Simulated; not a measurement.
# NaGeH (singlet): one geometry, many settings at distance Ge1–Na2 = 2.666 Å

What do other methods and options give for NaGeH (singlet) at this geometry, and how long do they take?

The runs use an electronic-structure code, Gaussian basis; the settings change from run to run.

38 further runs of the same task are left out: 23 for a known fault of the program, 14 that didn't finish, 1 set aside as unsound or not needed. Runs told in other sessions of the task aren't counted.

### Step 1. What is computed

The geometry derives from a PBE0/def2-TZVP stationary point (not a proven minimum). One bond is set to the value named and the two fragments are kept rigid. No spin-orbit coupling is included. The filled d shell of Ge may be among the frozen orbitals whatever the setting's name suggests.

3 atoms, charge 0, spin multiplicity 1.

Atoms are counted from 1 here; the program's logs count them from 0.

Bond lengths: Ge1–Na2 2.666 Å, Ge1–H3 1.609 Å. Angles: Na2–Ge1–H3 85.8°.

Coordinates:

| atom | x (Å) | y (Å) | z (Å) |
| --- | --- | --- | --- |
| Ge1 | 0.0000 | -0.0261 | 0.6351 |
| Na2 | 0.0000 | 0.0131 | -2.0306 |
| H3 | 0.0000 | 1.5802 | 0.5410 |

### Step 2. MP2 on UHF/6-31G

in.yaml reads:

```yaml
crystal:
  periodic: [false, false, false]
  atoms:
    - {symbol: Ge, position_ang: [0.000000, -0.026079, 0.635145]}
    - {symbol: Na, position_ang: [0.000000, 0.013121, -2.030567]}
    - {symbol: H, position_ang: [0.000000, 1.580188, 0.541015]}
basis:
  gaussian: {orbitals: 6-31G}
magnetization: {spin_polarized: true, initial_magnetization: 0}
correlation: {method: mp2, electrons: outside_noble_gas}
```

On the command line:

```sh
$ dft run in.yaml --threads 1 --pin off --events-out ev --progress --plain --max-ram 2393MiB
```

The program printed:

```text
Functional definition: HF
  name "HF"
  cite "Fock, Z. Phys. 61, 126 (1930) doi:10.1007/BF01340294"
  parent pbe
  exchange = exact_x
  correlation = 0
414 factors; integrals over basis functions are off by at most 4.0e-4 eV
mean field evaluation 1: about -60882.3680 eV, gradient 3.2e0 eV
mean field evaluation 2: about -60882.3945 eV, gradient 3.2e0 eV
mean field evaluation 4: about -60882.5296 eV, gradient 3.3e-1 eV
mean field evaluation 8: about -60882.5318 eV, gradient 1.3e-3 eV
mean field evaluation 16: about -60882.5231 eV, gradient 4.3e-1 eV
mean field evaluation 32: about -60882.7508 eV, gradient 8.1e-1 eV
mean field evaluation 64: about -60881.1660 eV, gradient 4.2e-1 eV
mean field evaluation 96: about -60881.1742 eV, gradient 1.4e-2 eV
mean field evaluation 128: about -60882.7884 eV, gradient 2.3e-6 eV
mean field evaluation 160: about -60882.8065 eV, gradient 2.9e-1 eV
mean field evaluation 192: about -60882.7341 eV, gradient 1.7e0 eV
mean field evaluation 224: about -60882.6569 eV, gradient 2.5e0 eV
mean field -60882.91685330 eV, -2237.4059264356 hartree, gradient 1.4e-6 eV, S^2 0.876273; 17 other end points of the search recorded, 0 dependent functions left out
19 core orbitals not correlated: weight in the atoms' cores, before any rotation towards them, 0.999 or more for the frozen orbitals, at most 0.000 for the correlated occupied ones
reference -60882.91685330 eV, -2237.4059264356 hartree; 3, 3 occupied and 22, 22 virtual orbitals, 414 factors
second order -1.06925503 eV of doubles, -0.00000000 eV of singles
Total energy: -60883.98610833 eV, -2237.4452208332 hartree
```

It took 3.5 s on 1 thread of INTEL XEON PLATINUM 8581C at 2.10GHz, shared host.

From the report: ⟨S²⟩ of the determinant 0.876 (pure singlet: 0.00). The determinant of MP2 (⟨S²⟩ 0.88) is far from a pure spin state, so its energy mixes those of several spin states; that is harmless only where they are near-degenerate.

### Step 3. BCCD(T) on RHF/6-31G

in.yaml reads:

```yaml
crystal:
  periodic: [false, false, false]
  atoms:
    - {symbol: Ge, position_ang: [0.000000, -0.026079, 0.635145]}
    - {symbol: Na, position_ang: [0.000000, 0.013121, -2.030567]}
    - {symbol: H, position_ang: [0.000000, 1.580188, 0.541015]}
basis:
  gaussian: {orbitals: 6-31G, point_charges: [{charge: -0.50, position_ang: [3.999, -0.446, -0.828]}]}
magnetization: {spin_polarized: false}
correlation: {method: bccd_t, electrons: outside_noble_gas}
scf: {lower_state_search: off}
```

The command is unchanged.

The program printed:

```text
Functional definition: HF
  name "HF"
  cite "Fock, Z. Phys. 61, 126 (1930) doi:10.1007/BF01340294"
  parent pbe
  exchange = exact_x
  correlation = 0
these checks for a lower state are left out or cut short: stability, starts, cluster_reference, orbital_swaps, neighbouring_geometries, increment
416 factors; integrals over basis functions are off by at most 3.8e-4 eV
mean field evaluation 1: about -60882.5142 eV, gradient 4.5e0 eV
mean field evaluation 2: about -60882.5393 eV, gradient 4.6e0 eV
mean field evaluation 4: about -60882.6766 eV, gradient 4.0e-1 eV
mean field evaluation 8: about -60882.6786 eV, gradient 1.2e-3 eV
mean field -60882.67858123 eV, -2237.3971700983 hartree, gradient 8.2e-6 eV, S^2 0.000000; 0 other end points of the search recorded, 0 dependent functions left out
19 core orbitals not correlated: weight in the atoms' cores, before any rotation towards them, 0.999 or more for the frozen orbitals, at most 0.000 for the correlated occupied ones
reference -60882.67858123 eV, -2237.3971700983 hartree; 3, 3 occupied and 22, 22 virtual orbitals, 416 factors
second order -1.29548471 eV of doubles, -0.00000000 eV of singles
cycle   1  -1.60870941 eV  change   -3.1e-1 eV  update   8.0e-2
cycle   2  -1.78224120 eV  change   -1.7e-1 eV  update   4.1e-2
cycle   3  -1.83296057 eV  change   -5.1e-2 eV  update   2.3e-2
cycle   4  -1.82629847 eV  change    6.7e-3 eV  update   1.0e-2
cycle   5  -1.82877184 eV  change   -2.5e-3 eV  update   4.2e-3
cycle   6  -1.82818109 eV  change    5.9e-4 eV  update   2.0e-3
cycle   7  -1.82747164 eV  change    7.1e-4 eV  update   1.3e-3
cycle   8  -1.82888973 eV  change   -1.4e-3 eV  update   7.2e-4
cycle   9  -1.82886264 eV  change    2.7e-5 eV  update   3.0e-4
cycle  10  -1.82875684 eV  change    1.1e-4 eV  update   1.1e-4
cycle  11  -1.82877173 eV  change   -1.5e-5 eV  update   4.7e-5
cycle  12  -1.82877618 eV  change   -4.4e-6 eV  update   2.6e-5
cycle  13  -1.82877719 eV  change   -1.0e-6 eV  update   1.6e-5
cycle  14  -1.82877448 eV  change    2.7e-6 eV  update   9.9e-6
cycle  15  -1.82877307 eV  change    1.4e-6 eV  update   6.3e-6
perturbative correction -0.04073756 eV, -0.0014970778 hartree
Total energy: -60884.54809186 eV, -2237.4658733470 hartree
Checks for a lower state left out: stability, starts, cluster_reference, orbital_swaps, neighbouring_geometries, increment
```

Run time: 0.54 s. Hardware: 1 thread of INTEL XEON PLATINUM 8581C at 2.10GHz, shared host.

From the report: correlation -1.8695 eV; largest double amplitude 0.14.

### Step 4. CCSDT on RHF/6-31G

in.yaml reads:

```yaml
crystal:
  periodic: [false, false, false]
  atoms:
    - {symbol: Ge, position_ang: [0.000000, -0.026079, 0.635145]}
    - {symbol: Na, position_ang: [0.000000, 0.013121, -2.030567]}
    - {symbol: H, position_ang: [0.000000, 1.580188, 0.541015]}
basis:
  gaussian: {orbitals: 6-31G}
magnetization: {spin_polarized: false}
correlation: {method: ccsdt, electrons: outside_noble_gas}
```

The command is unchanged.

The program printed:

```text
Functional definition: HF
  name "HF"
  cite "Fock, Z. Phys. 61, 126 (1930) doi:10.1007/BF01340294"
  parent pbe
  exchange = exact_x
  correlation = 0
733 factors; integrals over basis functions are off by at most 1.5e-7 eV
mean field evaluation 1: about -60882.3657 eV, gradient 4.5e0 eV
mean field evaluation 2: about -60882.3940 eV, gradient 4.6e0 eV
mean field evaluation 4: about -60882.5299 eV, gradient 4.8e-1 eV
mean field evaluation 8: about -60882.5320 eV, gradient 1.6e-3 eV
mean field evaluation 16: about -60875.1147 eV, gradient 1.5e1 eV
mean field evaluation 32: about -60881.1718 eV, gradient 4.2e-2 eV
mean field evaluation 64: about -60881.7515 eV, gradient 3.5e0 eV
mean field evaluation 96: about -60871.2334 eV, gradient 1.3e1 eV
mean field evaluation 128: about -60867.1241 eV, gradient 7.8e0 eV
mean field evaluation 160: about -60876.0547 eV, gradient 3.9e-1 eV
mean field -60882.53198468 eV, -2237.3917827748 hartree, gradient 9.6e-6 eV, S^2 0.000000; 7 other end points of the search recorded, 0 dependent functions left out; unrestricted orbitals would lower it
determinant -60882.53198468 eV, -2237.3917827748 hartree, with singles and doubles -60884.34958210 eV, -2237.4585782478 hartree
determinant -60881.17450093 eV, -2237.3418961668 hartree, with singles and doubles -60882.77778848 eV, -2237.4008158975 hartree
19 core orbitals not correlated: weight in the atoms' cores, before any rotation towards them, 0.999 or more for the frozen orbitals, at most 0.000 for the correlated occupied ones
reference -60882.53198468 eV, -2237.3917827748 hartree; 3, 3 occupied and 22, 22 virtual orbitals, 733 factors
second order -1.29161946 eV of doubles, -0.00000000 eV of singles
cycle   1  -1.59454016 eV  change   -3.0e-1 eV  update   8.1e-2
cycle   2  -1.79985955 eV  change   -2.1e-1 eV  update   4.5e-2
cycle   3  -1.87251603 eV  change   -7.3e-2 eV  update   2.7e-2
cycle   4  -1.87100410 eV  change    1.5e-3 eV  update   1.3e-2
cycle   5  -1.87128403 eV  change   -2.8e-4 eV  update   6.8e-3
cycle   6  -1.87326365 eV  change   -2.0e-3 eV  update   4.8e-3
cycle   7  -1.87294426 eV  change    3.2e-4 eV  update   3.4e-3
cycle   8  -1.87532028 eV  change   -2.4e-3 eV  update   2.1e-3
cycle   9  -1.87680790 eV  change   -1.5e-3 eV  update   8.0e-4
cycle  10  -1.87625786 eV  change    5.5e-4 eV  update   3.4e-4
cycle  11  -1.87629107 eV  change   -3.3e-5 eV  update   1.4e-4
cycle  12  -1.87629933 eV  change   -8.3e-6 eV  update   6.3e-5
cycle  13  -1.87635343 eV  change   -5.4e-5 eV  update   3.5e-5
cycle  14  -1.87636434 eV  change   -1.1e-5 eV  update   1.4e-5
cycle  15  -1.87635945 eV  change    4.9e-6 eV  update   7.0e-6
cycle  16  -1.87635522 eV  change    4.2e-6 eV  update   2.7e-6
cycle  17  -1.87635424 eV  change    9.8e-7 eV  update   1.4e-6
cycle  18  -1.87635421 eV  change    2.6e-8 eV  update   6.9e-7
cycle  19  -1.87635452 eV  change   -3.1e-7 eV  update   2.9e-7
Total energy: -60884.40833920 eV, -2237.4607375314 hartree
```

It took 2 s on 1 thread of INTEL XEON PLATINUM 8581C at 2.10GHz, shared host.

From the report: correlation -1.8764 eV; T1 0.040; largest double amplitude 0.13.

### Step 5. CCSDT(Q)/B/6-31G

in.yaml reads:

```yaml
crystal:
  periodic: [false, false, false]
  atoms:
    - {symbol: Ge, position_ang: [0.000000, -0.026079, 0.635145]}
    - {symbol: Na, position_ang: [0.000000, 0.013121, -2.030567]}
    - {symbol: H, position_ang: [0.000000, 1.580188, 0.541015]}
basis:
  gaussian: {orbitals: 6-31G, fitting: {mean_field: def2-universal-jkfit}}
magnetization: {spin_polarized: true, initial_magnetization: 0}
hamiltonian: {xc: {name: PBE}, pseudopotentials: {relativity: none}}
correlation: {method: ccsdt_q_b, electrons: outside_noble_gas}
scf: {lower_state_search: off}
```

The command is unchanged.

The program printed:

```text
Functional definition: PBE
  name "PBE"
  cite "Perdew, Burke & Ernzerhof, Phys. Rev. Lett. 77, 3865 (1996) doi:10.1103/PhysRevLett.77.3865"
  parent pbe
  parameter kappa = 0.804
  parameter beta = 0.06672455060314922
  exchange = pbe_x(kappa = kappa, mu = beta*pi^2/3)
  correlation = pbe_c(beta = beta)
these checks for a lower state are left out or cut short: stability, starts, cluster_reference, orbital_swaps, neighbouring_geometries, increment
396 factors; integrals over basis functions are off by at most 1.0e-1 eV
mean field evaluation 1: about -60925.8640 eV, gradient 9.4e0 eV
mean field evaluation 2: about -60925.8652 eV, gradient 9.4e0 eV
mean field evaluation 4: about -60927.1073 eV, gradient 4.5e0 eV
mean field evaluation 8: about -60927.2759 eV, gradient 1.3e-1 eV
mean field evaluation 16: about -60927.2762 eV, gradient 1.1e-5 eV
mean field -60927.27619308 eV, -2239.0361021046 hartree, gradient 1.0e-6 eV, S^2 0.000000; 0 other end points of the search recorded, 0 dependent functions left out
19 core orbitals not correlated: weight in the atoms' cores, before any rotation towards them, 0.998 or more for the frozen orbitals, at most 0.000 for the correlated occupied ones
reference -60882.12536585 eV, -2237.3768398082 hartree; 3, 3 occupied and 22, 22 virtual orbitals, 396 factors
second order -1.43852366 eV of doubles, -0.16157977 eV of singles
cycle   1  -1.86511738 eV  change   -2.7e-1 eV  update   7.1e-2
cycle   2  -2.01299870 eV  change   -1.5e-1 eV  update   3.6e-2
cycle   3  -2.08809853 eV  change   -7.5e-2 eV  update   2.3e-2
cycle   4  -2.09156715 eV  change   -3.5e-3 eV  update   1.2e-2
cycle   5  -2.09381052 eV  change   -2.2e-3 eV  update   6.9e-3
cycle   6  -2.09556055 eV  change   -1.8e-3 eV  update   4.8e-3
cycle   7  -2.09563012 eV  change   -7.0e-5 eV  update   3.1e-3
cycle   8  -2.09742948 eV  change   -1.8e-3 eV  update   1.9e-3
cycle   9  -2.09843472 eV  change   -1.0e-3 eV  update   7.4e-4
cycle  10  -2.09801146 eV  change    4.2e-4 eV  update   3.0e-4
cycle  11  -2.09807275 eV  change   -6.1e-5 eV  update   1.2e-4
cycle  12  -2.09807710 eV  change   -4.4e-6 eV  update   5.1e-5
cycle  13  -2.09810304 eV  change   -2.6e-5 eV  update   2.4e-5
cycle  14  -2.09811444 eV  change   -1.1e-5 eV  update   1.1e-5
cycle  15  -2.09811056 eV  change    3.9e-6 eV  update   5.4e-6
cycle  16  -2.09810637 eV  change    4.2e-6 eV  update   2.7e-6
cycle  17  -2.09810505 eV  change    1.3e-6 eV  update   1.5e-6
cycle  18  -2.09810495 eV  change    9.3e-8 eV  update   8.9e-7
cycle  19  -2.09810552 eV  change   -5.7e-7 eV  update   5.5e-7
cycle  20  -2.09810590 eV  change   -3.8e-7 eV  update   3.8e-7
perturbative correction -0.00460071 eV, -0.0001690728 hartree
Total energy: -60884.22807245 eV, -2237.4541128507 hartree
Checks for a lower state left out: stability, starts, cluster_reference, orbital_swaps, neighbouring_geometries, increment
```

Run time: 2.7 s. Hardware: 1 thread of INTEL XEON PLATINUM 8581C at 2.10GHz, shared host.

From the report: ⟨S²⟩ of the determinant 0.000 (pure singlet: 0.00); correlation -2.1027 eV; T1 0.021; largest double amplitude 0.14. The orbitals are Kohn-Sham ones, so correlation energy and T1 don't compare with those on Hartree-Fock orbitals.

### Step 6. CCSD/6-31G

in.yaml reads:

```yaml
crystal:
  periodic: [false, false, false]
  atoms:
    - {symbol: Ge, position_ang: [0.000000, -0.026079, 0.635145]}
    - {symbol: Na, position_ang: [0.000000, 0.013121, -2.030567]}
    - {symbol: H, position_ang: [0.000000, 1.580188, 0.541015]}
basis:
  gaussian: {orbitals: 6-31G, fitting: {mean_field: def2-universal-jkfit}}
magnetization: {spin_polarized: false}
hamiltonian: {xc: {name: PBE0}}
correlation: {method: ccsd, electrons: outside_noble_gas}
```

Launched as before.

The program printed:

```text
Functional definition: PBE0
  name "PBE0"
  cite "Adamo & Barone, J. Chem. Phys. 110, 6158 (1999) doi:10.1063/1.478522"
  cite "Perdew, Burke & Ernzerhof, Phys. Rev. Lett. 77, 3865 (1996) doi:10.1103/PhysRevLett.77.3865"
  parent pbe
  parameter a = 0.25
  parameter kappa = 0.804
  parameter beta = 0.06672455060314922
  exchange = (1 - a)*pbe_x(kappa = kappa, mu = beta*pi^2/3) + a*exact_x
  correlation = pbe_c(beta = beta)
396 factors; integrals over basis functions are off by at most 1.0e-1 eV
mean field evaluation 1: about -60928.5160 eV, gradient 9.4e0 eV
mean field evaluation 2: about -60928.5169 eV, gradient 9.4e0 eV
mean field evaluation 4: about -60929.2075 eV, gradient 2.7e0 eV
mean field evaluation 8: about -60929.2233 eV, gradient 2.8e-2 eV
mean field evaluation 16: about -60929.2233 eV, gradient 9.5e-7 eV
mean field -60929.22329512 eV, -2239.1076567848 hartree, gradient 9.5e-7 eV, S^2 0.000000; 0 other end points of the search recorded, 0 dependent functions left out; unrestricted orbitals would lower it
19 core orbitals not correlated: weight in the atoms' cores, before any rotation towards them, 0.999 or more for the frozen orbitals, at most 0.000 for the correlated occupied ones
reference -60882.32643337 eV, -2237.3842289034 hartree; 3, 3 occupied and 22, 22 virtual orbitals, 396 factors
second order -1.38535071 eV of doubles, -0.08901744 eV of singles
cycle   1  -1.74982002 eV  change   -2.8e-1 eV  update   6.9e-2
cycle   2  -1.89617968 eV  change   -1.5e-1 eV  update   3.4e-2
cycle   3  -1.93719682 eV  change   -4.1e-2 eV  update   1.9e-2
cycle   4  -1.93880989 eV  change   -1.6e-3 eV  update   1.0e-2
cycle   5  -1.93951790 eV  change   -7.1e-4 eV  update   4.8e-3
cycle   6  -1.93979581 eV  change   -2.8e-4 eV  update   2.8e-3
cycle   7  -1.94036315 eV  change   -5.7e-4 eV  update   1.9e-3
cycle   8  -1.94128633 eV  change   -9.2e-4 eV  update   7.9e-4
cycle   9  -1.94129766 eV  change   -1.1e-5 eV  update   2.5e-4
cycle  10  -1.94125856 eV  change    3.9e-5 eV  update   8.7e-5
cycle  11  -1.94126571 eV  change   -7.2e-6 eV  update   3.4e-5
cycle  12  -1.94126715 eV  change   -1.4e-6 eV  update   1.1e-5
cycle  13  -1.94126594 eV  change    1.2e-6 eV  update   5.2e-6
Total energy: -60884.26769931 eV, -2237.4555691108 hartree
```

It took 0.91 s on 1 thread of INTEL XEON PLATINUM 8581C at 2.10GHz, shared host.

From the report: correlation -1.9413 eV; T1 0.022; largest double amplitude 0.12. The orbitals are Kohn-Sham ones, so correlation energy and T1 don't compare with those on Hartree-Fock orbitals.

### Step 7. CCSD(T)/6-31G

in.yaml reads:

```yaml
crystal:
  periodic: [false, false, false]
  atoms:
    - {symbol: Ge, position_ang: [0.000000, -0.026079, 0.635145]}
    - {symbol: Na, position_ang: [0.000000, 0.013121, -2.030567]}
    - {symbol: H, position_ang: [0.000000, 1.580188, 0.541015]}
basis:
  gaussian: {orbitals: 6-31G}
magnetization: {spin_polarized: true, initial_magnetization: 0}
hamiltonian: {xc: {name: PBE}}
correlation: {method: ccsd_t, electrons: outside_noble_gas}
```

Launched as before.

The program printed:

```text
Functional definition: PBE
  name "PBE"
  cite "Perdew, Burke & Ernzerhof, Phys. Rev. Lett. 77, 3865 (1996) doi:10.1103/PhysRevLett.77.3865"
  parent pbe
  parameter kappa = 0.804
  parameter beta = 0.06672455060314922
  exchange = pbe_x(kappa = kappa, mu = beta*pi^2/3)
  correlation = pbe_c(beta = beta)
414 factors; integrals over basis functions are off by at most 4.0e-4 eV
mean field evaluation 1: about -60925.8645 eV, gradient 9.4e0 eV
mean field evaluation 2: about -60925.8632 eV, gradient 9.4e0 eV
mean field evaluation 4: about -60927.1055 eV, gradient 4.5e0 eV
mean field evaluation 8: about -60927.2745 eV, gradient 1.3e-1 eV
mean field evaluation 16: about -60927.2748 eV, gradient 1.8e-5 eV
mean field evaluation 32: about -60927.2208 eV, gradient 1.6e0 eV
mean field evaluation 64: about -60927.2634 eV, gradient 2.6e-1 eV
mean field evaluation 96: about -60926.3822 eV, gradient 4.6e0 eV
mean field evaluation 128: about -60917.0239 eV, gradient 1.1e1 eV
mean field -60927.40314691 eV, -2239.0407675717 hartree, gradient 9.0e-7 eV, S^2 0.653976; 15 other end points of the search recorded, 0 dependent functions left out
19 core orbitals not correlated: weight in the atoms' cores, before any rotation towards them, 0.998 or more for the frozen orbitals, at most 0.000 for the correlated occupied ones
reference -60882.44708595 eV, -2237.3886628037 hartree; 3, 3 occupied and 22, 22 virtual orbitals, 414 factors
second order -1.26021695 eV of doubles, -0.17210091 eV of singles
cycle   1  -1.67154508 eV  change   -2.4e-1 eV  update   5.6e-2
cycle   2  -1.78159050 eV  change   -1.1e-1 eV  update   2.5e-2
cycle   3  -1.80821076 eV  change   -2.7e-2 eV  update   1.5e-2
cycle   4  -1.81426456 eV  change   -6.1e-3 eV  update   1.1e-2
cycle   5  -1.81823566 eV  change   -4.0e-3 eV  update   8.3e-3
cycle   6  -1.82070745 eV  change   -2.5e-3 eV  update   7.5e-3
cycle   7  -1.82304044 eV  change   -2.3e-3 eV  update   7.3e-3
cycle   8  -1.82809647 eV  change   -5.1e-3 eV  update   7.1e-3
cycle   9  -1.83731822 eV  change   -9.2e-3 eV  update   6.7e-3
cycle  10  -1.84952819 eV  change   -1.2e-2 eV  update   5.3e-3
cycle  11  -1.84959243 eV  change   -6.4e-5 eV  update   3.6e-3
cycle  12  -1.85637981 eV  change   -6.8e-3 eV  update   2.8e-3
cycle  13  -1.85590949 eV  change    4.7e-4 eV  update   2.3e-3
cycle  14  -1.85755985 eV  change   -1.7e-3 eV  update   9.3e-4
cycle  15  -1.85755409 eV  change    5.8e-6 eV  update   5.9e-4
cycle  16  -1.85745328 eV  change    1.0e-4 eV  update   2.7e-4
cycle  17  -1.85752967 eV  change   -7.6e-5 eV  update   1.5e-4
cycle  18  -1.85750165 eV  change    2.8e-5 eV  update   6.4e-5
cycle  19  -1.85748888 eV  change    1.3e-5 eV  update   3.0e-5
cycle  20  -1.85749512 eV  change   -6.2e-6 eV  update   1.4e-5
cycle  21  -1.85749820 eV  change   -3.1e-6 eV  update   8.4e-6
cycle  22  -1.85749631 eV  change    1.9e-6 eV  update   5.5e-6
cycle  23  -1.85749161 eV  change    4.7e-6 eV  update   3.3e-6
cycle  24  -1.85748893 eV  change    2.7e-6 eV  update   1.6e-6
cycle  25  -1.85748770 eV  change    1.2e-6 eV  update   9.7e-7
perturbative correction -0.08677109 eV, -0.0031887788 hartree
WARN: the results are in doubt because among natural orbitals full CI differs from the method by +0.253 eV
Total energy: -60884.39134474 eV, -2237.4601129964 hartree
In doubt: among natural orbitals full CI differs from the method by +0.253 eV
```

Wall time 7 s (1 thread of INTEL XEON PLATINUM 8581C at 2.10GHz, shared host).

From the report: ⟨S²⟩ of the determinant 0.654 (pure singlet: 0.00); correlation -1.9443 eV; T1 0.111; largest double amplitude 0.18. The determinant of CCSD(T) (⟨S²⟩ 0.65) is far from a pure spin state, so its energy mixes those of several spin states; high orders of coupled cluster remove much of that, low ones don't. The orbitals are Kohn-Sham ones, so correlation energy and T1 don't compare with those on Hartree-Fock orbitals. The program marks this result as in doubt; its last lines say why.

(Continued in part 2 of 2.)

Hardware for the timed runs behind this: one thread of Intel Xeon Platinum 8581C. The machines were shared, and the program was a development build.
